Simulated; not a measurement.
**Na2S (Fm-3m): relaxation of the ions in Python**

Aim: a relaxation of the ions, for Na2S (Fm-3m), run from a script.

Computed with the Python package of the program. Level of theory: DFT PBE, plane waves, PAW.

## 1. The system

Symmetry: Fm-3m, No. 225, cubic system. The conventional cell has a = 6.547 Å, b = 6.547 Å, c = 6.547 Å, α = 90.00°, β = 90.00°, γ = 90.00°. Na (site symmetry -43m) is surrounded by 4 S at 2.83 Å. S (site symmetry m-3m) has 8 Na at 2.83 Å as nearest neighbours.

The script holds or builds the structure itself.

## 2. The script

File na2s_relax.py:

```python
"""Relax the ions of Na2S at fixed cell."""

from pathlib import Path
import json

import dft as az
from ase import Atoms
from ase.io import write
import numpy as np
from pymatgen.core import Lattice, Structure
from pymatgen.io.ase import AseAtomsAdaptor


def main() -> None:
    pmg_structure = Structure(
        Lattice([(0.0, 3.2735, 3.2735), (3.2735, 0.0, 3.2735), (3.2735, 3.2735, 0.0)]),
        ["Na", "Na", "S"],
        [
            (0.25, 0.25, 0.25),
            (0.75, 0.75, 0.75),
            (0.0, 0.0, 0.0),
        ],
    )
    xtal = az.Crystal.from_ase(AseAtomsAdaptor.get_atoms(pmg_structure))

    calc = (
        xtal.calculation()
        .functional(az.Functional.PBE)
        .kpoints(4, 4, 4)
        .occupations("Fixed")
        .relax(max_steps=40, random_displacement=True, displacement_amplitude=0.03, displacement_seed=309)
        .density()
        .electron_localization_function()
        .output_files(volumetric_format="npy")
        .density_of_states(energy_step=0.05, method="smearing", broadening_width=0.1, projected=True)
    )
    res = calc.run(events_out="na2s.ndjson")
    with open("na2s.ndjson") as stream:
        events = [json.loads(line) for line in stream]
    steps = [e["data"] for e in events if e["event"] == "relax_step"]
    data = res.report
    for s in steps:
        flag = "" if s["accepted"] else "  (rejected)"
        print("step %2d  E = %.5f eV  largest force component = %.4f eV/A%s" % (s["step"], s["lagrangian_ev"], s["allowed_force_max_ev_ang"], flag))

    first, last = steps[0], steps[-1]
    symbols = [site.symbol for site in res.lattice.sites]
    print(f"energy gained {first['lagrangian_ev'] - last['lagrangian_ev']:.4f} eV in {len(steps) - 1} steps")

    relaxed = Atoms(symbols, positions=[site.position_ang for site in res.lattice.sites], cell=res.lattice.cell_ang, pbc=True)
    write("relaxed.cif", relaxed, format="cif")

    moved = np.linalg.norm(np.array(last["positions_ang"]) - np.array(first["positions_ang"]), axis=1)
    print("displacement by atom (A):", " ".join(f"{s}:{d:.3f}" for s, d in zip(symbols, moved)))

    print("relaxed fractional positions")
    for site in res.lattice.sites:
        print(f"  {site.symbol:2s}", " ".join(f"{v % 1:8.5f}" for v in np.round(site.position_frac, 5)))

    print(f"free energy      {data['free_energy_ev']:.5f} eV")
    print(f"per atom         {data['free_energy_ev'] / len(res.lattice.sites):.5f} eV")
    print(f"SCF iterations   {data['n_iterations']}  (converged: {data['converged']})")

    # ELF is 0.5 in a uniform gas and nears 1 where pairs localise
    folder = Path(res.write_results("elf"))
    elf = np.load(folder / "elf.npy")
    peak = np.unravel_index(elf.argmax(), elf.shape)
    print(f"largest ELF {elf.max():.3f} at grid fractions", np.round(np.array(peak) / elf.shape, 3))
    for level in (0.2, 0.5, 0.7, 0.8, 0.9):
        print(f"share of the cell with ELF over {level}: {np.mean(elf > level):.3f}")

    dos = res.density_of_states()
    energy = np.asarray(dos.energies_ev) - dos.fermi_ev
    projected = res.projected_density_of_states()
    # electrons in each projected shell, from the curves below the Fermi level
    step = energy[1] - energy[0]
    for index, site in enumerate(projected.sites):
        for shell in site.shells:
            curve = sum(np.sum(part.g_bin_mean_per_ev, axis=0) for part in shell.curves)
            print(f"site {index} {site.species:2s} {shell.label:3s} filled {curve[energy <= 0].sum() * step:7.3f}  at E_F {np.interp(0, energy, curve):7.3f} /eV")


if __name__ == "__main__":
    main()
```

## 3. Running it

Launch:

```sh
python na2s_relax.py
```

Log:

```text
DeckWarning: basis.ecutwfc = 420 eV, auto-derived from the records' recommended cutoffs: set by Na (normal level)
step  1  E = -3878.13797 eV  largest force component = 0.0415 eV/A
step  2  E = -3878.13864 eV  largest force component = 0.0116 eV/A
step  3  E = -3878.13870 eV  largest force component = 0.0003 eV/A
energy gained 0.0007 eV in 2 steps
displacement by atom (A): Na:0.016 Na:0.011 S:0.009
relaxed fractional positions
  Na  0.25252  0.25086  0.25366
  Na  0.75255  0.75087  0.75362
  S   0.00256  0.00085  0.00363
free energy      -3878.13870 eV
per atom         -1292.71290 eV
SCF iterations   4  (converged: True)
largest ELF 0.868 at grid fractions [0.938 0.938 0.906]
share of the cell with ELF over 0.2: 0.448
share of the cell with ELF over 0.5: 0.296
share of the cell with ELF over 0.7: 0.170
share of the cell with ELF over 0.8: 0.100
share of the cell with ELF over 0.9: 0.000
site 0 Na 2S  filled   1.987  at E_F   0.000 /eV
site 0 Na 3S  filled   0.383  at E_F   0.000 /eV
site 0 Na 2P  filled   5.998  at E_F   0.002 /eV
site 1 Na 2S  filled   1.987  at E_F   0.000 /eV
site 1 Na 3S  filled   0.383  at E_F   0.000 /eV
site 1 Na 2P  filled   5.998  at E_F   0.002 /eV
site 2 S  3S  filled   1.811  at E_F   0.000 /eV
site 2 S  3P  filled   5.251  at E_F   2.892 /eV
```

(Warnings from the package without file and line.)

Wall time 10 s (1 thread of Arm Neoverse V1, shared host); peak memory 0.47 GiB.

File relaxed.cif afterwards:

```cif
data_image0
_chemical_formula_structural       Na2S
_chemical_formula_sum              "Na2 S1"
_cell_length_a       4.6294280964283265
_cell_length_b       4.6294280964283265
_cell_length_c       4.6294280964283265
_cell_angle_alpha    60.00000000000001
_cell_angle_beta     60.00000000000001
_cell_angle_gamma    60.00000000000001

_space_group_name_H-M_alt    "P 1"
_space_group_IT_number       1

loop_
  _space_group_symop_operation_xyz
  'x, y, z'

loop_
  _atom_site_type_symbol
  _atom_site_label
  _atom_site_symmetry_multiplicity
  _atom_site_fract_x
  _atom_site_fract_y
  _atom_site_fract_z
  _atom_site_occupancy
  Na  Na1       1.0  0.2525171220995071  0.250855263284109  0.25365956378391613  1.0000
  Na  Na2       1.0  0.7525498313601008  0.750872617698633  0.7536221456019869  1.0000
  S   S1        1.0  0.002560512192065068  0.0008498018865847444  0.0036304280799433694  1.0000
```

Lines on the test bed's own set-up are left out of the output.

## 4. What the engine kept of the run

From the engine's report, whether the script printed it or not:

```csv
item,value
SCF cycles in all,14
k-points solved,36
plane waves,1363
bands,16
valence electrons,24
free energy (eV),-3878.13870
Fermi level (eV),2.022
"lowest empty less highest filled level on the mesh, by band count (eV)",2.476
```

## 5. The relaxation, step by step

The steps of the relaxation:

| step | E - E(step 1) (eV/cell) | largest force component (eV/Å) |
| --- | --- | --- |
| 1 | 0.0000 | 0.0415 |
| 2 | -0.0007 | 0.0116 |
| 3 | -0.0007 | 0.0003 |

Step 1 is the start.

## 6. Density of states

From dos.tsv among the run's results, states per cell in windows of 2 eV from the Fermi level (on a coarse mesh the curve is spiky, and it ends where the bands solved end):

```csv
from,to,states
-10,-8,1.65
-8,-6,0.00
-6,-4,0.00
-4,-2,0.00
-2,0,5.88
0,2,0.12
2,4,0.42
4,6,1.86
6,8,4.61
```

## 7. Real-space pictures

The maps below are laid out on this run's own conventional cell (a, b, c = 6.547, 6.547, 6.547 Å).

Density in a lattice plane of the grid's cell (edges 6.55 and 6.55 Å, at 0.253 of the third edge), which holds Na.

Ten even steps from '0' (0.03 e/Å³) to '9' (18.22 e/Å³):
```
000000000000000000000000
000000000000000000000000
000000000000000000000000
000003641000000003641000
000016972000000016972000
000003531000000003531000
000000000000000000000000
000000000000000000000000
000000000000000000000000
000000000000000000000000
000000000000000000000000
000000000000000000000000
000000000000000000000000
000003641000000003641000
000016972000000016972000
000003531000000003531000
000000000000000000000000
000000000000000000000000
000000000000000000000000
000000000000000000000000
```
Columns run along the first of these edges and rows up along the second, over one cell in 24 and 20 even steps from the bottom left corner. Atoms in the plane (fractional): Na at (0.25, 0.25), Na at (0.75, 0.75), Na at (0.25, 0.75), Na at (0.75, 0.25).

ELF in the same plane.

Ten even steps from ' ' (0.02) to '@' (0.61):
```
@@%%**--..        --**%%@@%%**--          --**%%
##++::      ....    ::++##++::      ....    ::++
--::    --%%@@%%==    ..--::    --%%@@%%==    ..
      ::%%@@##@@@@--          ::%%@@##@@@@--    
      ==@@##==**@@++          ==@@##==**@@++    
..    ::%%@@%%@@@@--    ..    ::%%@@%%@@@@--    
--::    --##@@%%--    ::--::    --##@@%%--    ::
##**--      ..      ::**##**--      ..      ::++
@@%%##--..        --**%%@@%%##--..        --**%%
@@@@%%++::      ::++%%@@@@@@%%++::      ::++%%@@
@@%%**--          --**%%@@%%**--..        --**%%
##++::      ....    ::++##++::      ....    ::++
--::    --%%@@%%==    ..--::    --%%@@%%==    ..
      ::%%@@##@@@@--          ::%%@@##@@@@--    
      ==@@##==**@@++          ==@@##==**@@++    
..    ::%%@@%%@@@@--    ..    ::%%@@%%@@@@--    
--::    --##@@%%--    ::--::    --##@@%%--    ::
##**--      ..      ::++##**--      ..      ::**
@@%%##--..        --**%%@@%%##--..        --**%%
@@@@%%++::      ::++%%@@@@@@%%++::      ::++%%@@
```
Columns run along the first of these edges and rows up along the second, over one cell in 24 and 20 even steps from the bottom left corner. Atoms in the plane (fractional): Na at (0.25, 0.25), Na at (0.75, 0.75), Na at (0.25, 0.75), Na at (0.75, 0.25).

Both are smooth fields of the valence electrons: close to the nuclei they are not physical.

Maxima of ELF outside the ion cores: 0.87 in the shell around S, 0.9 Å from S.

## 8. The same input on the command line

Run from a file, the same calculation prints its log.

File input.yaml:

```yaml
crystal:
  lattice:
    - [0.0, 3.2735, 3.2735]
    - [3.2735, 0.0, 3.2735]
    - [3.2735, 3.2735, 0.0]
  atoms:
    - { symbol: Na, position: [0.25, 0.25, 0.25] }
    - { symbol: Na, position: [0.75, 0.75, 0.75] }
    - { symbol: S, position: [0.0, 0.0, 0.0] }
kpoints:
  mp_grid: { grid: [4, 4, 4] }
hamiltonian:
  xc: pbe
scf:
  occupations: { method: fixed }
relax:
  max_steps: 40
  random_displacement: { amplitude: 0.03, seed: 309 }
output:
  write_density: true
  volumetric_format: npy
  elf: true
  dos: { de: 0.05, method: { smearing: { sigma: 0.1 } }, projected: true }
```

Launch:

```sh
dft run input.yaml --threads 1 --pin off --max-ram 3072MiB --backend cpu --events-out ev --progress --plain --runs-dir out
```

Log (excerpt; [...] marks lines left out):

```text
Warning: RAYON_NUM_THREADS=1 ignored (pool sized by the plan → 1); use --threads N
[...]
Pseudopotentials: kind: paw
Pseudopotential: Na, paw, valence charge 9, recommended cutoff 420 eV (normal), Na.paw
Pseudopotential: S, paw, valence charge 6, recommended cutoff 420 eV (normal), S.paw
Functional definition: PBE
[...]
Crystal: 3 atoms, lattice volume = 70.156 Å³
Basis set: ecut = 420 eV, 1363 PW (Γ), exchange–correlation on 64×64×64 points (8 copies of the dense FFT grid, shifted against one another)
Bands: 16, of which v1, the nominal top of the filled ones, is band 12 counted from 1 (11 counted from 0)
Symmetry: 1 space group operations
k-points: 36 of 64 (time reversal used)
[...]
SCF iter   1: F=—  HF=-3878.138805 eV  |F-HF|=—  |Δ(HF+E_count)|=         —  Δρ=2.85e-4  dr2=4.51e-5  ethr=1.77e-3  ⟨swp⟩=4.3  Hψ=2406  notcnv=0  defer=61
[...]
SCF converged after 4 iterations
Free energy (F): -3878.138701 eV
[...]
E sigma→0 (E₀):  -3878.138701 eV
Fermi energy:    2.022057 eV
[...]
--- Forces (eV/Å), atoms counted from 1 ---
  atom   1  Na    -0.00018802     0.00005385     0.00026037
  atom   2  Na    -0.00002170     0.00008950    -0.00014938
  atom   3  S      0.00019367    -0.00013149    -0.00010213
[...]
--- Band table (eV; the first three rows and the last of 36) ---
  k-point 0: bands = ["-48.2914", "-48.2798", "-20.2360", "-20.2360", "-20.2360", "-20.1829", "-20.1829", "-20.1829", "-8.1116", "2.0219", "2.0220", "2.0221", "4.4983", "9.7318", "9.7318", "9.7319"]
[...]
--- Relaxed structure (3 steps of the walk, 3 accepted, 0 SCFs on fresh bases) ---
  F+E_penalty+E_count = -3878.13870129 eV   max|allowed force component| = 2.574e-4 eV/Å
  atoms:
    - { symbol: Na, position: [0.2525171220995071, 0.25085526328410895, 0.2536595637839162] }
    - { symbol: Na, position: [0.7525498313601008, 0.750872617698633, 0.7536221456019869] }
    - { symbol: S, position: [0.002560512192065068, 0.0008498018865847445, 0.0036304280799433703] }
```

Wall time 9.4 s (1 thread of Arm Neoverse V1, shared host); peak memory 0.33 GiB.

Script and command line differ by 0.000 meV in the energy.

## 9. Results

| quantity | value |
| --- | --- |
| free energy | -3878.1387 eV (-1292.7129 eV/atom) |
| moves of the relaxation | 2 |
| energy gained | 0.2 meV/atom |
| last largest force component | 0.0003 eV/Å |
| highest ELF outside the cores | 0.87, in the shell around S |

In words: The relaxation took 2 moves; the largest shift is 0.016 Å, of atom 1 (Na). The script had first distorted the structure, so the gain undoes that, in part or whole. Notes:
- Under fixed occupations the level called the Fermi level is the highest filled one on the SCF mesh; off the mesh a filled band can lie a little above it.
- Projections exist only for the shells that the potentials hold, some of them semicore, and samples at single energies can miss narrow peaks.
- Energies along a relaxation are free energies. A last row that repeats the one before re-solves the same geometry more tightly.
- The first row is the displaced cell, and groups found at tight tolerances show what the force threshold leaves of the kick.
- The crystal has a gap of about 2.48 eV on the mesh; any density of states at or just above the Fermi level is the tail of the broadening.
- Grid values close to the nuclei reflect the PAW or pseudopotential construction, not the all-electron fields.
- The computed bands are complete only to about 7.1 eV above the Fermi level; beyond that the density of states is undercounted.
